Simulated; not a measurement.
# KI: a jump into a vacancy on the K sites

The task, for KI: estimate the barrier for vacancy migration on the K sites.

Computed with an electronic-structure code (DFT PBE, scalar-relativistic, plane waves, PAW, unless a step's input says otherwise).

3 further runs of the same task are left out: 3 set aside as unsound or not needed.

### 1 The system as given

It takes space group C2/m (No. 12, monoclinic). Conventional cell: a = 17.213 Å, b = 9.943 Å, c = 12.223 Å, α = 90.00°, β = 134.76°, γ = 90.00°. K (site symmetry -1) is surrounded by 6 I at 3.60 Å. K (site symmetry 2/m) has 6 I at 3.60 Å as nearest neighbours. K (site symmetry m) is surrounded by 6 I at 3.60 Å. Around K (site symmetry 2) lie 6 I at 3.60 Å. I (site symmetry m) has 5 K at 3.60 Å as nearest neighbours. Around I (site symmetry 1) lie 5 K at 3.60 Å. Around I (site symmetry m) lie 6 K at 3.60 Å.

The input asks for a charge of -1 e on the cell.

Structure file:

```cif
data_structure
_symmetry_space_group_name_H-M 'P 1'
_symmetry_Int_Tables_number 1
_cell_length_a 9.9393
_cell_length_b 9.9393
_cell_length_c 10.0022
_cell_angle_alpha 104.394
_cell_angle_beta 104.394
_cell_angle_gamma 119.978
_cell_volume 742.72
loop_
_atom_site_label
_atom_site_type_symbol
_atom_site_fract_x
_atom_site_fract_y
_atom_site_fract_z
_atom_site_occupancy
K1 K 0.50000 0.00000 0.50000 1
K2 K 0.00000 0.50000 0.50000 1
K3 K 0.50000 0.50000 0.50000 1
K4 K 0.75000 0.75000 0.00000 1
K5 K 0.25000 0.75000 0.00000 1
K6 K 0.75000 0.25000 0.00000 1
K7 K 0.25000 0.25000 0.00000 1
I1 I 0.29161 0.95839 0.75000 1
I2 I 0.79161 0.95839 0.75000 1
I3 I 0.29161 0.45839 0.75000 1
I4 I 0.79161 0.45839 0.75000 1
I5 I 0.70839 0.04161 0.25000 1
I6 I 0.20839 0.04161 0.25000 1
I7 I 0.70839 0.54161 0.25000 1
I8 I 0.20839 0.54161 0.25000 1
```

It goes back to an entry of the Materials Project, which need not be the stable form.

It is built from the cell relaxed beforehand with the same method (46.42 Å³/atom).

### 2 Setting up the jump

The supercell lacks one K atom, at fractional position (0.000, 0.000, 0.500), and holds 15 atoms and a charge of -1 e on a uniform background. Atom 4 (K), 4.34 Å away, is to jump into the empty site. The cell is fixed.

### 3 Relaxing around the vacancy

Input file input.yaml:

```yaml
crystal:
  lattice:
    - [-4.9712907652, -8.6067272299, 0.0]
    - [-4.9712907652, 8.6067272299, 0.0]
    - [4.9712907652, 0.0, -8.6793134975]
  atoms:
    - { symbol: K, position: [0.5, 0.0, 0.5] }
    - { symbol: K, position: [0.0, 0.5, 0.5] }
    - { symbol: K, position: [0.5, 0.5, 0.5] }
    - { symbol: K, position: [0.75, 0.75, 0.0] }
    - { symbol: K, position: [0.25, 0.75, 0.0] }
    - { symbol: K, position: [0.75, 0.25, 0.0] }
    - { symbol: K, position: [0.25, 0.25, 0.0] }
    - { symbol: I, position: [0.2916098824, 0.9583901176, 0.75] }
    - { symbol: I, position: [0.7916098824, 0.9583901176, 0.75] }
    - { symbol: I, position: [0.2916098824, 0.4583901176, 0.75] }
    - { symbol: I, position: [0.7916098824, 0.4583901176, 0.75] }
    - { symbol: I, position: [0.7083901176, 0.0416098824, 0.25] }
    - { symbol: I, position: [0.2083901176, 0.0416098824, 0.25] }
    - { symbol: I, position: [0.7083901176, 0.5416098824, 0.25] }
    - { symbol: I, position: [0.2083901176, 0.5416098824, 0.25] }
total_charge: -1
basis:
  ecutwfc: 420
kpoints:
  mp_grid: { grid: [4, 4, 4] }
hamiltonian:
  xc: pbe
scf:
  occupations: { method: gaussian, width: 0.05 }
output:
  forces: true
  stress: true
  eigenvalues: true
  write_density: true
  write_potential: true
  elf: true
  volumetric_format: npy
relax:
  adjacent_minimum: "off"
  f_tol: 0.02
  max_steps: 50
```

On the command line:

```
dft run input.yaml --threads 4 --pin off --max-ram 9216MiB --backend cpu --events-out ev --progress --plain --runs-dir out
```

The program printed:

```text
Warning: output.stress: scf.convergence.dr2_threshold = 1e-7 eV (the SCF's general default) is looser than the 1.5e-9 eV advised for a printed stress (1e-10 eV for each atom of the cell: 15). What an SCF threshold leaves in a stress goes as its square root, and in the free energy as the threshold itself, and one threshold admits the most on a small cell: of the crystals measured, under no hybrid functional and no lock of the moments, on runs that ended without the residual-converged pass, on stresses that held no estimate of that error, the worst erred by over 100 MPa in a component at 1e-7 eV an atom and by under 5 at 1e-10. Every solve of this run answers to scf.convergence.dr2_threshold, and the tensor of one is reported: a single SCF on the reported geometry and on this run's grids (its basis.xc_grid and basis.ecutrho_ratio typed), with scf.convergence.dr2_threshold at 1.5e-9 eV or tighter, prints it and tightens no other solve. Else set scf.convergence.dr2_threshold to 1.5e-9 eV or tighter. The threshold is an SCF's pass mark: one that does not reach it within its budget of iterations ends unconverged, or closes short of it on a stop that the run arms, and scf.convergence.dr2_threshold's page says what that costs each kind of run
Warning: RAYON_NUM_THREADS=4 ignored (pool sized by the plan → 4); use --threads N
Engine: dft, x86_64-unknown-linux-gnu
Pseudopotentials: kind: paw
Pseudopotential: K, paw, valence charge 9, recommended cutoff 420 eV (normal), K.paw
Pseudopotential: I, paw, valence charge 17, recommended cutoff 420 eV (normal), I.paw
Functional definition: PBE
  parameter kappa = 0.804
  parameter beta = 0.06672455060314922
  exchange = pbe_x(kappa = kappa, mu = beta*pi^2/3)
  correlation = pbe_c(beta = beta)
Crystal: 15 atoms, lattice volume = 742.716 Å³
Basis set: ecut = 420 eV, 14557 PW (Γ), exchange–correlation on 144×144×144 points (8 copies of the dense FFT grid, shifted against one another)
Bands: 120, of which v1, the nominal top of the filled ones, is band 100 counted from 1 (99 counted from 0)
Symmetry: 4 space group operations
Space group: C2/m (ITA 12), of the structure as read, at distance tolerance 9.1e-5 Å
k-points: 24 of 64
Non-local potential: K, projectors of the file, l = 0: 3, l = 1: 2, l = 2: 2
Non-local potential: I, projectors of the file, l = 0: 2, l = 1: 2, l = 2: 2, l = 3: 2
PAW form: soft (Blöchl's): semilocal exchange-correlation on the pseudo side does not see the compensation charge
PAW one-centre angular grid: K, 110 points (default); XC on 64 Gauss nodes
PAW one-centre angular grid: I, 590 points (default); XC on 64 Gauss nodes
Initial density: superposition of atomic densities (neutral atoms scaled as one to the charged cell's electrons: chi_scale 0, normalization atom), corrected by the library's trained network
Initial wavefunctions: pseudopotential atomic-orbital guess
Functional: x = pbe(κ = 0.804, μ = 0.2195149727645171), c = pbe(β = 0.06672455060314922)
SCF iter   1: F=—  HF=-70886.258932 eV  |F-HF|=—  |Δ(HF+E_count)|=         —  Δρ=8.33e-3  dr2=7.01e-1  ethr=1.77e-3  ⟨swp⟩=11.9  Hψ=15041  notcnv=0  defer=29
preconditioner: auto → Resta (q_TF=auto, 2.192 Å⁻¹)  ε∞=2.2  [insulator: Δε(μ)=3.567 eV  Ē_g=12.671 eV  σ=0.050 eV  W_gap=1.00  n_scr=126 (ndim 8)  ℏωp=14.0 eV  f_vac=0.202  D(μ)=0.00/eV (n_scr^D=0)  ε∞_Penn≈2.2]
SCF iter   2: F=—  HF=-70885.955104 eV  |F-HF|=—  |Δ(HF+E_count)|=   3.04e-1  Δρ=2.83e-3  dr2=7.96e-2  ethr=3.50e-4  ⟨swp⟩=3.0  Hψ=5561  notcnv=0  defer=322
SCF iter   3: F=—  HF=-70885.917932 eV  |F-HF|=—  |Δ(HF+E_count)|=   3.72e-2  Δρ=4.56e-4  dr2=2.75e-3  ethr=3.98e-5  ⟨swp⟩=3.0  Hψ=4829  notcnv=0  defer=322
SCF iter   4: F=—  HF=-70885.917843 eV  |F-HF|=—  |Δ(HF+E_count)|=   8.99e-5  Δρ=1.02e-4  dr2=1.52e-4  ethr=1.38e-6  ⟨swp⟩=3.0  Hψ=4971  notcnv=0  defer=322
SCF iter   5: F=—  HF=-70885.917872 eV  |F-HF|=—  |Δ(HF+E_count)|=   2.94e-5  Δρ=4.66e-5  dr2=2.57e-5  ethr=7.59e-8  ⟨swp⟩=2.0  Hψ=4629  notcnv=0  defer=322
SCF iter   6: F=-70885.917872 eV  HF=-70885.917870 eV  |F-HF|=1.53e-6  |Δ(HF+E_count)|=   1.75e-6  Δρ=1.31e-5  dr2=2.30e-6  ethr=5.00e-9  ⟨swp⟩=22.2  Hψ=31695  notcnv=0
SCF 1 converged in 6 iterations: F = -70885.917872 eV  dr2 = 2.30e-6
relax step   1: F+E_penalty+E_count = -70885.91787178 eV  Δ(F+E_penalty+E_count) = +0.000e0 eV  max|allowed force component| = 1.467e-1 eV/Å  Δτ_max = 0.0000 Å  (6 SCF iters, dr2 threshold 1.00e-5 eV, accepted)
[... 11 lines left out ...]
relax step   2: F+E_penalty+E_count = -70885.98742877 eV  Δ(F+E_penalty+E_count) = -6.956e-2 eV  max|allowed force component| = 1.143e-1 eV/Å  Δτ_max = 0.0919 Å  (6 SCF iters, dr2 threshold 1.35e-6 eV, accepted)
[... 9 lines left out ...]
relax step   3: F+E_penalty+E_count = -70886.01610550 eV  Δ(F+E_penalty+E_count) = -2.868e-2 eV  max|allowed force component| = 4.280e-2 eV/Å  Δτ_max = 0.1348 Å  (6 SCF iters, dr2 threshold 8.17e-7 eV, accepted)
[... 9 lines left out ...]
relax step   4: F+E_penalty+E_count = -70886.01830851 eV  Δ(F+E_penalty+E_count) = -2.203e-3 eV  max|allowed force component| = 1.570e-2 eV/Å  Δτ_max = 0.0587 Å  (7 SCF iters, accepted)
WARN: The input density's exchange-correlation potential varies sharply where the density is thin. Do not read a vacuum level from v_tot or v_xc, or from such a field of the output density. On a cell that repeats whose density bears no net charge and no dipole along the vacuum's axis use v_es (v_loc + v_h of the components); under efield.dipole_correction with no amplitude use v_es + v_field, which holds any external_charges[].barrier, or the levels of the report's work_function block, which leave it out; under a non-zero efield.amplitude the vacuum is tilted and has no level; on a cell that repeats and bears such a dipole with no correction it is tilted too, and efield.dipole_correction with no amplitude gives each side of its ramp a level where efield: is served; in a cell that repeats whose density bears a net charge (total_charge, or a fill off its count) it is curved and has none; of a slab under crystal.periodic whose density bears no net charge use v_es, which has a level on each side, short of where the two are joined; of another it falls or rises all the way out and has none; of a slab beside external_charges read slab_vacuum_level instead, which it has where they leave it neutral. The grid or the basis barely resolves most such structure, and the values can differ between equally converged runs; as a rule a tighter scf.convergence.dr2_threshold does not remove it. Where the density itself ripples (under the LDA too) a higher basis.ecutwfc lessens it. The files hold the spikes' plane waves up to the density's cutoff. Files: v_tot and the like, and their columns of v_z.tsv (output.write_potential); v_xc and the like, and their columns of v_comp_z.tsv (output.write_potential_components); where files of the output density stand in their place, no point of their own thin density is over the threshold below, and this is of outcome.potential() and, of a run that writes arrays (npy), the arrays of these names. Measured: with its Gaussian average of σ = 0.25 Å subtracted twice, the exchange-correlation potential is over 0.1 eV at 1 of the grid points where the equally averaged density (valence and model cores) is under 1e-3 e/Å³, and 2.32 eV at the most among them, at an averaged density of 1.0e-3 e/Å³. See output.write_potential in the manual, Limitations
SCF converged after 7 iterations
Free energy (F): -70886.018309 eV
Harris-Foulkes:  -70886.018309 eV  (|F-HF|=7.13e-9)
Internal energy: -70886.018309 eV  (E = F + TS)
E sigma→0 (E₀):  -70886.018309 eV
Fermi energy:    3.476206 eV
--- Per-component energies (eV) ---
  E_band       = -4228.581881
  E_kinetic    = 3293.565567
  E_local      = -23457.909395  (includes V_loc(G=0)·N_el)
  E_nonlocal   = -631.519702
  E_hartree    = 11153.073643
  E_xc         = -1977.135321
  E_vxc        = -2191.082971  (∫ρ·V_xc dr)
  E_paw        = -44010.549749  (= ΣΔE_a)
  E_vpaw       = -3547.781377  (= ΣTr[D̂ρ^β])
  E_aug_tail   = -0.000087  (compensation charges beyond the density's cutoff)
  E_ewald      = -15255.543266
  E_smearing   = -0.000000  (= −TS)
  E_closure    = 0.000000  (closes the sum)
  E_deformation_potential = -8.672834  (in the stress; not in F)
  Σ components = -70886.018309   (vs F -70886.018309, Δ=0.00e0)
--- Forces (eV/Å), atoms counted from 1 ---
  atom   1  K      0.00000000    -0.00000000     0.00000000
  atom   2  K      0.00000000     0.00000000     0.00000000
  atom   3  K      0.00000000     0.00000000     0.00000000
  atom   4  K      0.00000000     0.00987755     0.01570106
  atom   5  K     -0.01204562     0.00000000     0.00000000
  atom   6  K      0.01204562     0.00000000     0.00000000
  atom   7  K      0.00000000    -0.00987755    -0.01570106
  atom   8  I      0.00000000    -0.00364338    -0.00005354
  atom   9  I      0.00837597     0.00065758    -0.00321209
  atom  10  I     -0.00837597     0.00065758    -0.00321209
  atom  11  I      0.00000000     0.00581681    -0.00802073
  atom  12  I      0.00000000     0.00364338     0.00005354
  atom  13  I     -0.00837597    -0.00065758     0.00321209
  atom  14  I      0.00837597    -0.00065758     0.00321209
  atom  15  I      0.00000000    -0.00581681     0.00802073
  max |Σ_I F_I| component: 0.00e0 eV/Å
--- Stress (GPa, compression-positive) ---
       -0.251179       0.000000       0.000000
        0.000000      -0.261744      -0.073522
        0.000000      -0.073522      -0.475783
  P = ⅓ Tr σ = -0.3296 GPa (-3.296 kbar)
--- Band table (eV; the first three rows and the last of 24) ---
  k-point 0: bands = ["-41.4409", "-41.4409", "-41.4409", "-41.4409", "-41.4390", "-41.4390", "-41.4319", "-41.4319", "-41.4317", "-41.4317", "-41.1942", "-41.1942", "-41.1930", "-41.1930", "-41.1772", "-41.1772", "-41.1756", "-41.1756", "-41.1703", "-41.1703", "-41.1596", "-41.1596", "-41.1596", "-41.1596", "-41.1586", "-41.1586", "-41.1586", "-41.1586", "-41.1436", "-41.1436", "-41.1436", "-41.1436", "-41.1397", "-41.1397", "-41.1397", "-41.1397", "-41.1353", "-41.1353", "-41.1353", "-41.1353", "-27.3723", "-27.3716", "-27.3383", "-27.2419", "-27.2409", "-27.2399", "-27.2396", "-10.9377", "-10.9102", "-10.8881", "-10.8775", "-10.8762", "-10.8513", "-10.8479", "-10.8332", "-10.8316", "-10.7992", "-10.7947", "-10.7861", "-10.7546", "-10.7516", "-10.7395", "-10.7352", "-10.7344", "-10.7307", "-10.7247", "-10.7232", "-10.7193", "-9.0668", "-8.9747", "-8.8258", "-8.7506", "-8.7269", "-8.7132", "-8.6848", "-8.6742", "0.1844", "0.2814", "0.3448", "0.3474", "0.3936", "0.6033", "0.6574", "0.8512", "0.9235", "1.0615", "1.0644", "1.0727", "1.1271", "1.1468", "1.1641", "1.1801", "1.2086", "1.2235", "1.2404", "1.3890", "1.4408", "1.4781", "1.5813", "1.6089", "5.3435", "6.6818", "6.9743", "7.0197", "7.0257", "7.0983", "7.1555", "7.1729", "7.2004", "7.2264", "7.3704", "7.4011", "7.4796", "7.8293", "8.2800", "8.3205", "8.4701", "8.5883", "8.6016", "8.9712"]
[... 3 lines left out ...]
--- Relaxed structure (4 steps of the walk, 4 accepted, 0 SCFs on fresh bases) ---
  F+E_penalty+E_count = -70886.01830851 eV   max|allowed force component| = 1.570e-2 eV/Å
  atoms:
    - { symbol: K, position: [0.5, 0.0, 0.5] }
    - { symbol: K, position: [0.0, 0.5, 0.5] }
    - { symbol: K, position: [0.5, 0.5, 0.5] }
    - { symbol: K, position: [0.7649876297084265, 0.7675732354215611, 0.03256086512998752] }
    - { symbol: K, position: [0.2559159422961586, 0.7559159422961585, 1.065966627568861e-19] }
    - { symbol: K, position: [0.7440840577038413, 0.24408405770384145, 1.065966627568861e-19] }
    - { symbol: K, position: [0.23501237029157354, 0.23242676457843892, -0.03256086512998752] }
    - { symbol: I, position: [0.29592874133912567, 0.950688193088886, 0.7466169344280118] }
    - { symbol: I, position: [0.7801921999519905, 0.9524862813801338, 0.7608683955838126] }
    - { symbol: I, position: [0.3083821142036785, 0.48067619563182173, 0.7608683955838126] }
    - { symbol: I, position: [0.7935253753887455, 0.4606436654040218, 0.7541690407927674] }
    - { symbol: I, position: [0.7040712586608744, 0.049311806911113865, 0.2533830655719881] }
    - { symbol: I, position: [0.2198078000480092, 0.04751371861986589, 0.23913160441618733] }
    - { symbol: I, position: [0.6916178857963213, 0.5193238043681779, 0.23913160441618733] }
    - { symbol: I, position: [0.20647462461125454, 0.5393563345959781, 0.2458309592072327] }
```

Wall time 2.1 min (4 threads of Intel Xeon Platinum 8488C (Sapphire Rapids), shared host); peak memory 3 GiB.

Step by step:

```
step  energy from step 1 (eV/cell)  largest force component (eV/Å)
   1                        0.0000                          0.1467
   2                       -0.0696                          0.1143
   3                       -0.0982                          0.0428
   4                       -0.1004                          0.0157
```

Step 1 is the start.

Axes a, b and c in the maps are those of this run's conventional cell (a, b, c = 17.213, 9.943, 12.223 Å).

Density in a lattice plane of the grid's cell (edges 17.21 and 12.22 Å, at 0.000 of the third edge), which holds K and I.

Values in e/Å³, 8 rows by 12 columns:
```
0.01 0.01 0.20 0.07 0.62 0.16 0.01 0.01 0.20 0.07 0.62 0.16
0.01 0.02 0.03 2.71 1.70 0.02 0.01 0.02 0.03 2.71 1.71 0.02
0.04 0.20 0.14 0.34 0.02 0.00 0.04 0.20 0.14 0.34 0.02 0.00
4.12 0.05 0.02 0.01 0.02 0.05 4.12 0.05 0.02 0.01 0.02 0.05
0.04 0.00 0.02 0.34 0.14 0.20 0.04 0.00 0.02 0.34 0.14 0.20
0.01 0.02 1.71 2.71 0.03 0.02 0.01 0.02 1.70 2.71 0.03 0.02
0.01 0.16 0.62 0.07 0.20 0.01 0.01 0.16 0.62 0.07 0.20 0.01
0.01 0.03 0.06 4.18 0.06 0.03 0.01 0.03 0.06 4.18 0.06 0.03
```
Columns run along the first of these edges and rows up along the second, over one cell in 12 and 8 even steps from the bottom left corner. Atoms in the plane (fractional): K at (0.50, 0.50), K at (0.00, 0.50), K at (0.25, 0.00), K at (0.75, 0.00), I at (0.79, 0.76), I at (0.29, 0.76), I at (0.21, 0.24), I at (0.71, 0.24).

ELF in the same plane.

Ten even steps from '0' (0.00) to '9' (0.88):
```
000079807883000079807883
000031387782000031387782
000007724850000007724850
000058448600000058448600
013078885000013078885000
997078610001997078610001
590020002009590020002009
910001687079910001687079
000058887031000058887031
000684485000000684485000
005842770000005842770000
028778313000028778313000
038870897000038870897000
013109690131013109690131
```
Columns run along the first of these edges and rows up along the second, over one cell in 24 and 14 even steps from the bottom left corner. Atoms in the plane (fractional): K at (0.50, 0.50), K at (0.00, 0.50), K at (0.25, 0.00), K at (0.75, 0.00), I at (0.79, 0.76), I at (0.29, 0.76), I at (0.21, 0.24), I at (0.71, 0.24).

Both are smooth fields of the valence electrons: close to the nuclei they are not physical.

The highest ELF values outside the cores: 0.81 beside I, off the lines to its neighbours, 1.4 Å from I.

### 4 Variant: xc_grid 4, basis.precision f64, eigensolver.kind davidson

Input file input.yaml:

```yaml
crystal:
  lattice:
    - [-4.9712907652, -8.6067272299, 0.0]
    - [-4.9712907652, 8.6067272299, 0.0]
    - [4.9712907652, 0.0, -8.6793134975]
  atoms:
    - { symbol: K, position: [0.5, 0.0, 0.5] }
    - { symbol: K, position: [0.0, 0.5, 0.5] }
    - { symbol: K, position: [0.5, 0.5, 0.5] }
    - { symbol: K, position: [0.7649876297, 0.7675732354, 0.0325608651] }
    - { symbol: K, position: [0.2559159423, 0.7559159423, 0.0] }
    - { symbol: K, position: [0.7440840577, 0.2440840577, 0.0] }
    - { symbol: K, position: [0.2350123703, 0.2324267646, -0.0325608651] }
    - { symbol: I, position: [0.2959287413, 0.9506881931, 0.7466169344] }
    - { symbol: I, position: [0.7801922, 0.9524862814, 0.7608683956] }
    - { symbol: I, position: [0.3083821142, 0.4806761956, 0.7608683956] }
    - { symbol: I, position: [0.7935253754, 0.4606436654, 0.7541690408] }
    - { symbol: I, position: [0.7040712587, 0.0493118069, 0.2533830656] }
    - { symbol: I, position: [0.2198078, 0.0475137186, 0.2391316044] }
    - { symbol: I, position: [0.6916178858, 0.5193238044, 0.2391316044] }
    - { symbol: I, position: [0.2064746246, 0.5393563346, 0.2458309592] }
total_charge: -1
basis:
  ecutwfc: 420
  xc_grid: 4
  precision: f64
kpoints:
  mp_grid: { grid: [4, 4, 4] }
hamiltonian:
  xc: pbe
scf:
  occupations: { method: gaussian, width: 0.05 }
  eigensolver: { kind: davidson }
output:
  forces: true
  eigenvalues: true
  stress: true
```

On the command line:

```
dft run input.yaml --threads 4 --pin off --max-ram 9216MiB --backend cpu --events-out ev --progress --plain --runs-dir out
```

The program printed, shortened:

```text
Warning: RAYON_NUM_THREADS=4 ignored (pool sized by the plan → 4); use --threads N
[...]
Pseudopotentials: kind: paw
Pseudopotential: K, paw, valence charge 9, recommended cutoff 420 eV (normal), K.paw
Pseudopotential: I, paw, valence charge 17, recommended cutoff 420 eV (normal), I.paw
Functional definition: PBE
[...]
Crystal: 15 atoms, lattice volume = 742.716 Å³
[...]
  atom   5  K     -0.01202787     0.00000000     0.00000000
  atom   6  K      0.01202787     0.00000000     0.00000000
  atom   7  K      0.00000000    -0.00986725    -0.01568310
  atom   8  I      0.00000000    -0.00369474    -0.00010448
[...]
--- Stress (GPa, compression-positive) ---
       -0.251071       0.000000       0.000000
        0.000000      -0.261644      -0.073518
        0.000000      -0.073518      -0.475668
  P = ⅓ Tr σ = -0.3295 GPa (-3.295 kbar)
--- Band table (eV; the first three rows and the last of 24) ---
[...]
```

Wall time 47 s (4 threads of Intel Xeon Platinum 8488C (Sapphire Rapids), shared host); peak memory 3.8 GiB.

```tsv
run	ending	energy change	pressure (GPa)	gap (eV)	force (eV/Å)	cycles	time
step 3	converged	0	-0.3	3.73	0.02	-	2.1 min
variant	converged	0.0 meV/atom	-0.3	3.73	0.02	8	47 s
```

Changing the numerical grids, arithmetic precision and solver hardly moves the energy: 0.0 meV/atom.

(Continued in part 2 of 4.)
